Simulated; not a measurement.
# Ge(NCS)H3 (CH₃GeNS): one molecule under many settings

How do the results and run time of Ge(NCS)H3 (CH₃GeNS) respond when the settings are drawn wide?

Method: the settings change from run to run; program: unnamed code, Gaussian basis.

**1. The relaxed structure**

The structure was relaxed beforehand with PBE-D4/def2-SVP.

7 atoms, charge 0, spin multiplicity 1.

Atoms are counted from 1 here; the program's logs count them from 0.

Bond lengths: Ge1–N2 1.833 Å, Ge1–H5 1.546 Å, Ge1–H6 1.546 Å, Ge1–H7 1.546 Å, N2–C3 1.206 Å, C3–S4 1.589 Å. Angles: N2–Ge1–H5 107.1°, N2–Ge1–H6 107.0°, N2–Ge1–H7 107.0°, H5–Ge1–H6 111.8°, H5–Ge1–H7 111.8°, H6–Ge1–H7 111.8°, Ge1–N2–C3 178.5°, N2–C3–S4 179.8°.

**2. PBE0-DH/def2-mTZVP**

Options: atoms shaken by 0.08 Å, the search for lower states set to off.

File in.yaml:

```yaml
crystal:
  periodic: [false, false, false]
  atoms:
    - {symbol: Ge, position_ang: [-0.052369, 0.055385, -1.212267]}
    - {symbol: N, position_ang: [0.023819, 0.096811, 0.666509]}
    - {symbol: C, position_ang: [-0.047672, 0.157444, 1.941718]}
    - {symbol: S, position_ang: [-0.091183, 0.043029, 3.397584]}
    - {symbol: H, position_ang: [1.531013, 0.012462, -1.604596]}
    - {symbol: H, position_ang: [-0.559764, 1.331828, -1.587754]}
    - {symbol: H, position_ang: [-0.672725, -1.364241, -1.766491]}
basis:
  gaussian: {orbitals: def2-mTZVP}
hamiltonian: {xc: {name: PBE0-DH}}
scf: {lower_state_search: off}
output: {forces: true}
```

Run with:

```bash
$ dft run in.yaml --threads 4 --pin off --events-out ev --progress --plain --max-ram 3916MiB
```

The program printed, cut to the lines that bear on the results:

```text
Functional definition: PBE0-DH
  name "PBE0-DH"
  cite "Brémond & Adamo, J. Chem. Phys. 135, 024106 (2011) doi:10.1063/1.3604569"
  cite "Perdew, Burke & Ernzerhof, Phys. Rev. Lett. 77, 3865 (1996) doi:10.1103/PhysRevLett.77.3865"
[...]
971 factors; integrals over basis functions are off by at most 1.3e-3 eV
[...]
mean field -69908.35846458 eV, -2569.0847879860 hartree, gradient 3.3e-6 eV, S^2 0.000000; 0 other end points of the search recorded, 0 dependent functions left out
16 core orbitals not correlated: weight in the atoms' cores, before any rotation towards them, 1.000 or more for the frozen orbitals, at most 0.000 for the correlated occupied ones
reference -69908.35848475 eV, -2569.0847887274 hartree; 16, 16 occupied and 73, 73 virtual orbitals, 971 factors
second order -22.40165179 eV of doubles, -0.00000000 eV of singles
[...]
Total energy: -69911.15869123 eV, -2569.1876944172 hartree
Atom 0 at    -0.052369     0.055385    -1.212267 Å, force     2.626567    -3.200761     1.271258 eV/Å
Atom 1 at     0.023819     0.096811     0.666509 Å, force    -0.582669     0.464013     5.401368 eV/Å
Atom 2 at    -0.047672     0.157444     1.941718 Å, force     0.538696    -0.554194   -13.974988 eV/Å
Atom 3 at    -0.091183     0.043029     3.397584 Å, force    -0.227340    -0.174285     7.151540 eV/Å
Atom 4 at     1.531013     0.012462    -1.604596 Å, force    -1.406308     0.007763     0.238898 eV/Å
Atom 5 at    -0.559764     1.331828    -1.587754 Å, force    -1.234362     1.826221    -0.777543 eV/Å
Atom 6 at    -0.672725    -1.364241    -1.766491 Å, force     0.285415     1.631242     0.689468 eV/Å
Dipole moment:    -0.139816     0.027204    -0.529993 e Å
Checks for a lower state left out: starts, cluster_reference, orbital_swaps, neighbouring_geometries, increment
```

It took 16 s on 4 threads of Intel Xeon at 2.50GHz, shared host.

Largest force 13.996 eV/Å, dipole 2.64 D.

**3. LC-wPBE/6-31G**

Options: coordinates scaled by 0.92.

File in.yaml:

```yaml
crystal:
  periodic: [false, false, false]
  atoms:
    - {symbol: Ge, position_ang: [-0.002046, -0.000779, -1.069907]}
    - {symbol: N, position_ang: [-0.012231, 0.015185, 0.615973]}
    - {symbol: C, position_ang: [0.000446, 0.004698, 1.725400]}
    - {symbol: S, position_ang: [0.013516, -0.006023, 3.187089]}
    - {symbol: H, position_ang: [1.360274, -0.001390, -1.479149]}
    - {symbol: H, position_ang: [-0.682297, 1.171865, -1.499837]}
    - {symbol: H, position_ang: [-0.677662, -1.183556, -1.479569]}
basis:
  gaussian: {orbitals: 6-31G}
hamiltonian: {xc: {name: LC-wPBE}}
scf: {omitted_lower_state_checks: [starts]}
output: {forces: true}
```

The command is unchanged.

The program printed, cut to the lines that bear on the results:

```text
Functional definition: LC-wPBE
  name "LC-wPBE"
  cite "Vydrov & Scuseria, J. Chem. Phys. 125, 234109 (2006) doi:10.1063/1.2409292"
  cite "Heyd & Scuseria, J. Chem. Phys. 120, 7274 (2004) doi:10.1063/1.1668634"
  cite "Ernzerhof & Perdew, J. Chem. Phys. 109, 3313 (1998) doi:10.1063/1.476928"
  cite "Perdew, Burke & Ernzerhof, Phys. Rev. Lett. 77, 3865 (1996) doi:10.1103/PhysRevLett.77.3865"
  parent pbe
[...]
748 factors; integrals over basis functions are off by at most 5.1e-4 eV
277 factors; integrals over basis functions are off by at most 8.7e-6 eV
[...]
mean field -69903.00750922 eV, -2568.8881440036 hartree, gradient 2.8e-5 eV, S^2 0.000000; 0 other end points of the search recorded, 0 dependent functions left out
[...]
reference -69903.00750923 eV, -2568.8881440038 hartree; 32, 32 occupied and 34, 34 virtual orbitals, 748 factors
Total energy: -69903.00750923 eV, -2568.8881440038 hartree
Atom 0 at    -0.002046    -0.000779    -1.069907 Å, force    -0.006976     0.000935    -2.216573 eV/Å
Atom 1 at    -0.012231     0.015185     0.615973 Å, force    -0.105463     0.096211    -6.995456 eV/Å
Atom 2 at     0.000446     0.004698     1.725400 Å, force     0.003125     0.002244     1.389613 eV/Å
Atom 3 at     0.013516    -0.006023     3.187089 Å, force     0.096282    -0.078552    10.142312 eV/Å
Atom 4 at     1.360274    -0.001390    -1.479149 Å, force     2.161723    -0.003530    -0.758299 eV/Å
Atom 5 at    -0.682297     1.171865    -1.499837 Å, force    -1.079158     1.861411    -0.800430 eV/Å
Atom 6 at    -0.677662    -1.183556    -1.479569 Å, force    -1.069534    -1.878719    -0.761168 eV/Å
Dipole moment:     0.001048    -0.003168    -0.766650 e Å
Checks for a lower state left out: starts
```

It took 6.5 s on 4 threads of Intel Xeon at 2.50GHz, shared host.

Largest force 10.143 eV/Å, dipole 3.68 D.

**4. RPBE/STO-3G**

This run has charge +1, multiplicity 2, D3(BJ) with three-body dispersion.

File in.yaml:

```yaml
crystal:
  periodic: [false, false, false]
  atoms:
    - {symbol: Ge, position_ang: [-0.002224, -0.000847, -1.162942]}
    - {symbol: N, position_ang: [-0.013295, 0.016505, 0.669536]}
    - {symbol: C, position_ang: [0.000485, 0.005106, 1.875435]}
    - {symbol: S, position_ang: [0.014692, -0.006546, 3.464227]}
    - {symbol: H, position_ang: [1.478558, -0.001511, -1.607771]}
    - {symbol: H, position_ang: [-0.741627, 1.273766, -1.630258]}
    - {symbol: H, position_ang: [-0.736589, -1.286474, -1.608227]}
basis:
  gaussian: {orbitals: STO-3G}
total_charge: 1
magnetization: {spin_polarized: true, initial_magnetization: 1}
hamiltonian: {xc: {name: RPBE}, dispersion: d3bjatm}
scf: {omitted_lower_state_checks: [starts]}
```

Same command.

The program printed, cut to the lines that bear on the results:

```text
Functional definition: RPBE
  name "RPBE"
  cite "Hammer, Hansen & Nørskov, Phys. Rev. B 59, 7413 (1999) doi:10.1103/PhysRevB.59.7413"
  cite "Perdew, Burke & Ernzerhof, Phys. Rev. Lett. 77, 3865 (1996) doi:10.1103/PhysRevLett.77.3865"
[...]
453 factors; integrals over basis functions are off by at most 2.7e-5 eV
[...]
mean field -69116.04967470 eV, -2539.9679770041 hartree, gradient 4.2e-6 eV, S^2 0.757110; 0 other end points of the search recorded, 0 dependent functions left out
reference -69116.04969289 eV, -2539.9679776725 hartree; 32, 31 occupied and 8, 9 virtual orbitals, 453 factors
Total energy: -69116.96286011 eV, -2540.0015359490 hartree
Checks for a lower state left out: starts
```

It took 9 s on 4 threads of Intel Xeon at 2.50GHz, shared host.

⟨S²⟩ 0.757.

**5. B97M-V/pcseg-2**

This run has finite nuclei, relativity set to none.

Changes to in.yaml since step 4:

```diff
@@ -11,6 +11,4 @@
 basis:
-  gaussian: {orbitals: STO-3G}
-total_charge: 1
-magnetization: {spin_polarized: true, initial_magnetization: 1}
-hamiltonian: {xc: {name: RPBE}, dispersion: d3bjatm}
+  gaussian: {orbitals: pcseg-2, nuclear_model: gaussian}
+hamiltonian: {xc: {name: B97M-V}, pseudopotentials: {relativity: none}}
 scf: {omitted_lower_state_checks: [starts]}
```

Launched as before.

The program printed, cut to the lines that bear on the results:

```text
Functional definition: B97M-V
  name "B97M-V"
  cite "Mardirossian & Head-Gordon, J. Chem. Phys. 142, 074111 (2015) doi:10.1063/1.4907719"
  cite "Becke, J. Chem. Phys. 107, 8554 (1997) doi:10.1063/1.475007"
  cite "Vydrov & Van Voorhis, J. Chem. Phys. 133, 244103 (2010) doi:10.1063/1.3521275"
  # Of w^i u^j: cxij and so on, Table III.
[...]
  gx(w, u) = cx00 + cx01*u + cx02*u^2 + (cx10 + cx11*u)*w
  gss(w, u) = css00 + css02*u^2 + css10*w + (css32*w^3 + css42*w^4)*u^2
  gos(w, u) = cos00 + cos01*u + cos03*u^3 + cos10*w + cos32*w^3*u^2
[...]
      + integral(e_c_pw_mod_opposite_spin*gos(b97_w_opposite, b97_u_opposite)) + vv10(b, c)
[...]
1090 factors; their error is unknown
[...]
mean field -69917.71263755 eV, -2569.4285475022 hartree, gradient 4.7e-5 eV, S^2 0.000000; 0 other end points of the search recorded, 0 dependent functions left out
reference -69917.71271037 eV, -2569.4285501782 hartree; 32, 32 occupied and 147, 147 virtual orbitals, 1090 factors
Total energy: -69917.71271037 eV, -2569.4285501782 hartree
Checks for a lower state left out: starts
```

Run time: 16 s. Hardware: 4 threads of Intel Xeon at 2.50GHz, shared host.

**6. All runs side by side**

```
             level  charge  multiplicity  geometry  functions  energy (eV)   time
PBE0-DH/def2-mTZVP       0             1    shaken        105   -69911.159   16 s
     LC-wPBE/6-31G       0             1    scaled         66   -69903.008  6.5 s
       RPBE/STO-3G       1             2   relaxed         40   -69116.963    9 s
    B97M-V/pcseg-2       0             1   relaxed        179   -69917.713   16 s
```

**7. Summary of results**

| quantity | value |
| --- | --- |
| runs | 4 |
| quickest | LC-wPBE/6-31G, 6.5 s |
| slowest | B97M-V/pcseg-2, 16 s |

The runs differ in state or geometry as well as level, so their energies can't be set against each other. B97M-V/pcseg-2 took 2 times as long as LC-wPBE/6-31G. The jobs differ in tasks and options as well as level.
